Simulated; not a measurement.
# CuH4O2F2: one candidate structure

Where does CuH4O2F2 go from the start given, structure listed in a database for this formula (C2/m, No. 12)?

Computed with an electronic-structure code (DFT PBE, scalar-relativistic, plane waves, PAW, unless a step's input says otherwise).

## 1. The structure to begin with

Symmetry: C2/m, No. 12, monoclinic system. The conventional cell has a = 6.817 Å, b = 7.338 Å, c = 3.377 Å, α = 90.00°, β = 110.86°, γ = 90.00°. Cu (site symmetry 2/m) has 2 O at 1.91 Å and 2 F at 1.96 Å as nearest neighbours. H (site symmetry 1) is surrounded by 1 O at 1.00 Å. Around O (site symmetry 2) lie 2 H at 1.00 Å. F (site symmetry m) is surrounded by 2 H at 1.62 Å and 1 Cu at 1.96 Å.

Coordinates:

```
CELL_PARAMETERS angstrom
3.40832 -3.66884 0.00000
3.40832 3.66884 0.00000
-1.20281 0.00000 3.15603
ATOMIC_POSITIONS crystal
Cu 0.00000 0.00000 0.00000
H 0.22893 0.55142 0.79725
H 0.55142 0.22893 0.79725
H 0.77107 0.44858 0.20275
H 0.44858 0.77107 0.20275
O 0.26043 0.73957 0.00000
O 0.73957 0.26043 0.00000
F 0.76670 0.76670 0.45514
F 0.23330 0.23330 0.54486
```

## 2. Probe: one point at the start

The input, input.yaml:

```yaml
crystal:
  lattice:
    - [3.408317, -3.668836, 0.0]
    - [3.408317, 3.668836, 0.0]
    - [-1.202813, 0.0, 3.156029]
  atoms:
    - { symbol: Cu, position: [0.0, 0.0, 0.0], spin: 1.0 }
    - { symbol: H, position: [0.228931, 0.551416, 0.79725] }
    - { symbol: H, position: [0.551416, 0.228931, 0.79725] }
    - { symbol: H, position: [0.771069, 0.448584, 0.20275] }
    - { symbol: H, position: [0.448584, 0.771069, 0.20275] }
    - { symbol: O, position: [0.260431, 0.739569, 0.0] }
    - { symbol: O, position: [0.739569, 0.260431, 0.0] }
    - { symbol: F, position: [0.766702, 0.766702, 0.455139] }
    - { symbol: F, position: [0.233298, 0.233298, 0.544861] }
basis:
  ecutwfc: 420
kpoints:
  mp_grid: { grid: [4, 4, 6] }
hamiltonian:
  xc: pbe
scf:
  occupations: { method: gaussian, width: 0.1 }
  lower_state_search: "off"
output:
  forces: true
  stress: true
  eigenvalues: true
  populations: true
magnetization:
  spin_polarized: true
```

Command:

```bash
dft run input.yaml --threads 1 --pin off --max-ram 2560MiB --backend cpu --events-out ev --progress --plain --runs-dir out
```

Output, shortened:

```text
[...]
SCF converged after 17 iterations
Magnetization: 1.0000 μB (25.0000 up, 24.0000 down)
Absolute magnetization: 1.0600 μB (∫|ρ↑−ρ↓|, with the PAW one-centre terms)
Spin contamination: 0.0008 ħ² per cell (⟨S²⟩ above its minimum at these occupations)
[...]
Free energy (F): -9440.604490 eV
[...]
E sigma→0 (E₀):  -9440.604490 eV
Fermi energy:    2.684283 eV
[...]
--- Forces (eV/Å), atoms counted from 1 ---
  atom   1  Cu     0.00000000     0.00000000     0.00000000
  atom   2  H      0.04808361     0.06387188     0.06877394
  atom   3  H      0.04808361    -0.06387188     0.06877394
  atom   4  H     -0.04808361    -0.06387188    -0.06877394
[...]
  atom   7  O      0.00000000     0.14358260     0.00000000
  atom   8  F      0.03934997    -0.00000000     0.11872342
[...]
--- Stress (GPa, compression-positive) ---
        1.090007       0.000000      -0.916969
        0.000000       1.211329      -0.000000
       -0.916965      -0.000000       0.427928
  P = ⅓ Tr σ = 0.9098 GPa (9.098 kbar)
--- Band table (eV; the first three rows and the last of 68) ---
[...]
--- Löwdin populations: 9 sites ---
  site symbol       q [e]    m [muB]
     0     Cu     17.7325     0.6598
     1      H      0.6005     0.0002
     2      H      0.6005     0.0002
     3      H      0.6005     0.0002
     4      H      0.6005     0.0002
     5      O      6.7020     0.0759
     6      O      6.7020     0.0759
     7      F      7.5854     0.0885
     8      F      7.5854     0.0885
  spilling = 0.005933 (of n_electrons = 49.000000)
```

Wall time 19 s (1 thread of Arm Neoverse V2, shared host); peak memory 0.41 GiB.

By site:

| atom | moment in the atom's sphere (μB) | Löwdin electrons |
| --- | --- | --- |
| Cu1 | 0.71 | 17.73 |
| H2 | 0.00 | 0.60 |
| H3 | 0.00 | 0.60 |
| H4 | 0.00 | 0.60 |
| H5 | 0.00 | 0.60 |
| O6 | 0.03 | 6.70 |
| O7 | 0.03 | 6.70 |
| F8 | 0.07 | 7.59 |
| F9 | 0.07 | 7.59 |

The Löwdin counts miss 0.29 of the 49 electrons, which the atomic orbitals do not span, so they are no charges.

The probe gives pressure 0.9 GPa, largest force 0.14 eV/Å, gap on this mesh 0.68 eV. The gap decides the next run's mesh: 6×6×8 points and a smearing of 0.02 eV.

(Part 1 of 3 ends here.)
